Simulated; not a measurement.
# CH₄AlClOSi: single points with varied inputs, part 2 of 2

Gaussian basis; the settings change from run to run. The steps go on from the part before.

## 7. RPBE/x2c-TZVPPall

File in.yaml:

```yaml
crystal:
  periodic: [false, false, false]
  atoms:
    - {symbol: Al, position_ang: [1.089453, 0.449479, 1.436989]}
    - {symbol: C, position_ang: [-0.488294, 0.302370, 0.315720]}
    - {symbol: O, position_ang: [-1.103850, -1.081794, 0.122120]}
    - {symbol: Si, position_ang: [-0.483466, -0.536892, -1.288317]}
    - {symbol: Cl, position_ang: [-1.774521, -0.019141, -2.765224]}
    - {symbol: H, position_ang: [1.540184, 1.896441, 1.905465]}
    - {symbol: H, position_ang: [1.932651, -0.851769, 1.757992]}
    - {symbol: H, position_ang: [-1.276189, 1.057567, 0.376417]}
    - {symbol: H, position_ang: [0.652535, -1.262564, -1.878363]}
basis:
  gaussian: {orbitals: x2c-TZVPPall}
hamiltonian: {xc: {name: RPBE}}
```

Run with:

```console
> dft run in.yaml --threads 4 --pin off --events-out ev --progress --plain --max-ram 10444MiB
```

What it wrote:

```text
Functional definition: RPBE
  name "RPBE"
  cite "Hammer, Hansen & Nørskov, Phys. Rev. B 59, 7413 (1999) doi:10.1103/PhysRevB.59.7413"
  cite "Perdew, Burke & Ernzerhof, Phys. Rev. Lett. 77, 3865 (1996) doi:10.1103/PhysRevLett.77.3865"
  parameter kappa = 0.804
  parameter beta = 0.06672455060314922
  exchange = rpbe_x(kappa = kappa, mu = beta*pi^2/3)
  correlation = pbe_c(beta = beta)
1433 factors; their error is unknown
mean field evaluation 1: about -30205.0796 eV, gradient 6.8e1 eV
mean field evaluation 2: about -30093.2832 eV, gradient 2.0e2 eV
mean field evaluation 4: about -30214.2316 eV, gradient 2.6e1 eV
mean field evaluation 8: about -30215.5752 eV, gradient 1.5e-1 eV
mean field evaluation 16: about -30215.5462 eV, gradient 1.9e-4 eV
mean field -30215.54617556 eV, -1110.4008411189 hartree, gradient 5.6e-5 eV, S^2 0.000000; 0 other end points of the search recorded, 0 dependent functions left out
reference -30215.54622547 eV, -1110.4008429531 hartree; 31, 31 occupied and 213, 213 virtual orbitals, 1433 factors
Total energy: -30215.54622547 eV, -1110.4008429531 hartree
Relativity: scalar
```

Wall time 2.5 s (4 threads of Arm Neoverse V1, shared host).

## 8. revPBE0/def2-TZVP

Set apart from the defaults: a point charge of 2.00 e beside it, D3(BJ) with three-body dispersion.

Changes to in.yaml since step 7:

```diff
@@ -13,3 +13,4 @@
 basis:
-  gaussian: {orbitals: x2c-TZVPPall}
-hamiltonian: {xc: {name: RPBE}}
+  gaussian: {orbitals: def2-TZVP, point_charges: [{charge: 2.00, position_ang: [6.840, -0.948, 0.006]}]}
+hamiltonian: {xc: {name: revPBE0}, dispersion: d3bjatm}
+output: {forces: true}
```

Same command.

What it wrote:

```text
Functional definition: revPBE0
  name "revPBE0"
  cite "Zhang & Yang, Phys. Rev. Lett. 80, 890 (1998) doi:10.1103/PhysRevLett.80.890"
  cite "Adamo & Barone, J. Chem. Phys. 110, 6158 (1999) doi:10.1063/1.478522"
  cite "Perdew, Burke & Ernzerhof, Phys. Rev. Lett. 77, 3865 (1996) doi:10.1103/PhysRevLett.77.3865"
  parameter a = 0.25
  parameter kappa = 1.245
  parameter beta = 0.06672455060314922
  exchange = (1 - a)*pbe_x(kappa = kappa, mu = beta*pi^2/3) + a*exact_x
  correlation = pbe_c(beta = beta)
1322 factors; their error is unknown
mean field evaluation 1: about -30136.0159 eV, gradient 5.5e1 eV
mean field evaluation 2: about -30117.3782 eV, gradient 1.1e2 eV
mean field evaluation 4: about -30142.2677 eV, gradient 9.8e0 eV
mean field evaluation 8: about -30142.5416 eV, gradient 2.7e-1 eV
mean field evaluation 16: about -30142.5417 eV, gradient 5.7e-5 eV
mean field -30142.54170650 eV, -1107.7179763652 hartree, gradient 5.7e-5 eV, S^2 0.000000; 0 other end points of the search recorded, 0 dependent functions left out
the calculation of the forces begins
reference -30142.54175319 eV, -1107.7179780813 hartree; 31, 31 occupied and 166, 166 virtual orbitals, 1322 factors
Total energy: -30143.00018542 eV, -1107.7348251549 hartree
Atom 0 at     1.089453     0.449479     1.436989 Å, force    -0.803582     0.255621     0.016908 eV/Å
Atom 1 at    -0.488294     0.302370     0.315720 Å, force     0.158272    -0.056328     0.248179 eV/Å
Atom 2 at    -1.103850    -1.081794     0.122120 Å, force     0.177960    -0.009642     0.079333 eV/Å
Atom 3 at    -0.483466    -0.536892    -1.288317 Å, force    -0.552033     0.039870    -0.480893 eV/Å
Atom 4 at    -1.774521    -0.019141    -2.765224 Å, force     0.231719    -0.050245     0.168936 eV/Å
Atom 5 at     1.540184     1.896441     1.905465 Å, force     0.257489    -0.048070    -0.028715 eV/Å
Atom 6 at     1.932651    -0.851769     1.757992 Å, force     0.399090    -0.124684    -0.104613 eV/Å
Atom 7 at    -1.276189     1.057567     0.376417 Å, force     0.060713     0.034169     0.000679 eV/Å
Atom 8 at     0.652535    -1.262564    -1.878363 Å, force     0.130042    -0.022865     0.035964 eV/Å
Dipole moment:    -0.265730     0.231107    -0.193140 e Å
```

Run time: 3.4 s. Hardware: 4 threads of Arm Neoverse V1, shared host; peak memory 0.55 GiB.

Largest force 0.843 eV/Å, dipole 1.93 D.

## 9. PBE0-DH/STO-3G

Set apart from the defaults: unrestricted orbitals, density fitting with def2-universal-jkfit.

Changes to in.yaml since step 8:

```diff
@@ -13,4 +13,5 @@
 basis:
-  gaussian: {orbitals: def2-TZVP, point_charges: [{charge: 2.00, position_ang: [6.840, -0.948, 0.006]}]}
-hamiltonian: {xc: {name: revPBE0}, dispersion: d3bjatm}
+  gaussian: {orbitals: STO-3G, fitting: {mean_field: def2-universal-jkfit}}
+magnetization: {spin_polarized: true, initial_magnetization: 0}
+hamiltonian: {xc: {name: PBE0-DH}}
 output: {forces: true}
```

Same command.

What it wrote:

```text
Functional definition: PBE0-DH
  name "PBE0-DH"
  cite "Brémond & Adamo, J. Chem. Phys. 135, 024106 (2011) doi:10.1063/1.3604569"
  cite "Perdew, Burke & Ernzerhof, Phys. Rev. Lett. 77, 3865 (1996) doi:10.1103/PhysRevLett.77.3865"
  parameter a = 1/2
  parameter c = 1/8
  exchange = (1 - a)*pbe_x + a*exact_x
  correlation = (1 - c)*pbe_c + c*(mp2_os + mp2_ss)
608 factors; integrals over basis functions are off by at most 9.1e-3 eV
mean field evaluation 1: about -29778.3115 eV, gradient 2.1e1 eV
mean field evaluation 2: about -29778.3118 eV, gradient 2.1e1 eV
mean field evaluation 4: about -29781.8012 eV, gradient 2.8e0 eV
mean field evaluation 8: about -29781.8569 eV, gradient 2.7e-2 eV
mean field -29781.85693728 eV, -1094.4630555775 hartree, gradient 5.9e-6 eV, S^2 0.000000; 0 other end points of the search recorded, 0 dependent functions left out
17 core orbitals not correlated: weight in the atoms' cores, before any rotation towards them, 0.999 or more for the frozen orbitals, at most 0.000 for the correlated occupied ones
reference -29781.85694829 eV, -1094.4630559821 hartree; 14, 14 occupied and 10, 10 virtual orbitals, 608 factors
second order -6.55195098 eV of doubles, -0.00000000 eV of singles
the calculation of the forces begins
mean field evaluation 16: about -29781.8569 eV, gradient 5.9e-6 eV
Total energy: -29782.67594217 eV, -1094.4931534518 hartree
Atom 0 at     1.089453     0.449479     1.436989 Å, force     0.848926     0.307801     0.519303 eV/Å
Atom 1 at    -0.488294     0.302370     0.315720 Å, force     0.815462    -0.746129    -0.155281 eV/Å
Atom 2 at    -1.103850    -1.081794     0.122120 Å, force    -1.006591    -0.559049     2.323832 eV/Å
Atom 3 at    -0.483466    -0.536892    -1.288317 Å, force     2.700121     0.124330    -1.216904 eV/Å
Atom 4 at    -1.774521    -0.019141    -2.765224 Å, force    -0.945801     0.377242    -1.046618 eV/Å
Atom 5 at     1.540184     1.896441     1.905465 Å, force    -0.557745    -1.789154    -0.545608 eV/Å
Atom 6 at     1.932651    -0.851769     1.757992 Å, force    -1.040971     1.562980    -0.405550 eV/Å
Atom 7 at    -1.276189     1.057567     0.376417 Å, force    -0.146793     0.270954     0.231440 eV/Å
Atom 8 at     0.652535    -1.262564    -1.878363 Å, force    -0.666607     0.451024     0.295387 eV/Å
Dipole moment:     0.518386     0.075364     0.297030 e Å
```

Run time: 2 s. Hardware: 4 threads of Arm Neoverse V1, shared host.

Largest force 2.964 eV/Å, dipole 2.89 D, ⟨S²⟩ 0.000.

## 10. PBE0-DH/x2c-TZVPPall

Changes to in.yaml since step 9:

```diff
@@ -13,4 +13,3 @@
 basis:
-  gaussian: {orbitals: STO-3G, fitting: {mean_field: def2-universal-jkfit}}
-magnetization: {spin_polarized: true, initial_magnetization: 0}
+  gaussian: {orbitals: x2c-TZVPPall}
 hamiltonian: {xc: {name: PBE0-DH}}
```

The command is unchanged.

What it wrote:

```text
Functional definition: PBE0-DH
  name "PBE0-DH"
  cite "Brémond & Adamo, J. Chem. Phys. 135, 024106 (2011) doi:10.1063/1.3604569"
  cite "Perdew, Burke & Ernzerhof, Phys. Rev. Lett. 77, 3865 (1996) doi:10.1103/PhysRevLett.77.3865"
  parameter a = 1/2
  parameter c = 1/8
  exchange = (1 - a)*pbe_x + a*exact_x
  correlation = (1 - c)*pbe_c + c*(mp2_os + mp2_ss)
1441 factors; integrals over basis functions are off by at most 1.1e-3 eV
mean field evaluation 1: about -30193.7823 eV, gradient 4.7e1 eV
mean field evaluation 2: about -30193.9762 eV, gradient 4.7e1 eV
mean field evaluation 4: about -30198.5606 eV, gradient 7.6e0 eV
mean field evaluation 8: about -30198.6778 eV, gradient 6.5e-1 eV
mean field evaluation 16: about -30198.6787 eV, gradient 2.1e-4 eV
mean field -30198.67874450 eV, -1109.7809744608 hartree, gradient 9.9e-6 eV, S^2 0.000000; 0 other end points of the search recorded, 0 dependent functions left out
17 core orbitals not correlated: weight in the atoms' cores, before any rotation towards them, 1.000 or more for the frozen orbitals, at most 0.000 for the correlated occupied ones
reference -30198.67876917 eV, -1109.7809753673 hartree; 14, 14 occupied and 213, 213 virtual orbitals, 1441 factors
second order -26.43342878 eV of doubles, -0.00000000 eV of singles
the calculation of the forces begins
Total energy: -30201.98294777 eV, -1109.9024016911 hartree
Relativity: scalar
Atom 0 at     1.089453     0.449479     1.436989 Å, force     0.013356    -0.010541     0.006493 eV/Å
Atom 1 at    -0.488294     0.302370     0.315720 Å, force    -0.078664    -0.013708    -0.108511 eV/Å
Atom 2 at    -1.103850    -1.081794     0.122120 Å, force     0.123013     0.161387    -0.165263 eV/Å
Atom 3 at    -0.483466    -0.536892    -1.288317 Å, force    -0.089648    -0.032860     0.164446 eV/Å
Atom 4 at    -1.774521    -0.019141    -2.765224 Å, force     0.102862    -0.042576     0.107963 eV/Å
Atom 5 at     1.540184     1.896441     1.905465 Å, force    -0.027343    -0.090810    -0.026020 eV/Å
Atom 6 at     1.932651    -0.851769     1.757992 Å, force    -0.048245     0.082840    -0.016605 eV/Å
Atom 7 at    -1.276189     1.057567     0.376417 Å, force     0.109387    -0.123794    -0.009176 eV/Å
Atom 8 at     0.652535    -1.262564    -1.878363 Å, force    -0.104718     0.070062     0.046673 eV/Å
Dipole moment:     0.189582     0.169160    -0.117076 e Å
```

It took 15 s on 4 threads of Arm Neoverse V1, shared host; peak memory 0.8 GiB.

Largest force 0.262 eV/Å, dipole 1.34 D.

## 11. The runs in one table

```csv
level,charge,multiplicity,geometry,functions,energy (eV),time
SPW92/def2-SVP,0,1,relaxed,102,-30071.011,0.6 s
RPBE/cc-pVDZ,0,1,relaxed,102,-30143.708,1.2 s
PBE/6-31++G**,0,1,relaxed,131,-30129.031,1.9 s
B97M-V/6-31G,0,1,relaxed,65,-30134.256,21 s
RPA/def2-TZVP,0,1,"relaxed, point charge",197,-30126.835,9.5 s
RPBE/x2c-TZVPPall,0,1,relaxed,244,-30215.546,2.5 s
revPBE0/def2-TZVP,0,1,"relaxed, point charge",197,-30143.000,3.4 s
PBE0-DH/STO-3G,0,1,relaxed,41,-29782.676,2 s
PBE0-DH/x2c-TZVPPall,0,1,relaxed,244,-30201.983,15 s
```

## 12. Results

What follows sums up all 2 parts.

| quantity | value |
| --- | --- |
| runs | 9 |
| quickest | SPW92/def2-SVP, 0.6 s |
| slowest | B97M-V/6-31G, 21 s |
| spread of total energies, same state and geometry | 432.9 eV |
| dipole, same state and geometry | 1.08 to 2.89 D |

In words: B97M-V/6-31G took 35 times as long as SPW92/def2-SVP. The jobs differ in tasks and options as well as level. Total energies at one charge and spin differ by 433 eV between levels, so only differences within one level mean anything. Some of these runs are scalar-relativistic and others not, which shifts the totals of all-electron atoms past neon by several eV an atom and more; core potentials, where a basis has them, take the core out of the total altogether. At the PBE0-D4/def2-TZVP geometry and in the same state, the sound runs without point charges leave forces up to 4.37 eV/Å (B97M-V/6-31G). At that geometry and state the dipole changes by 168 % between the lowest and highest value.
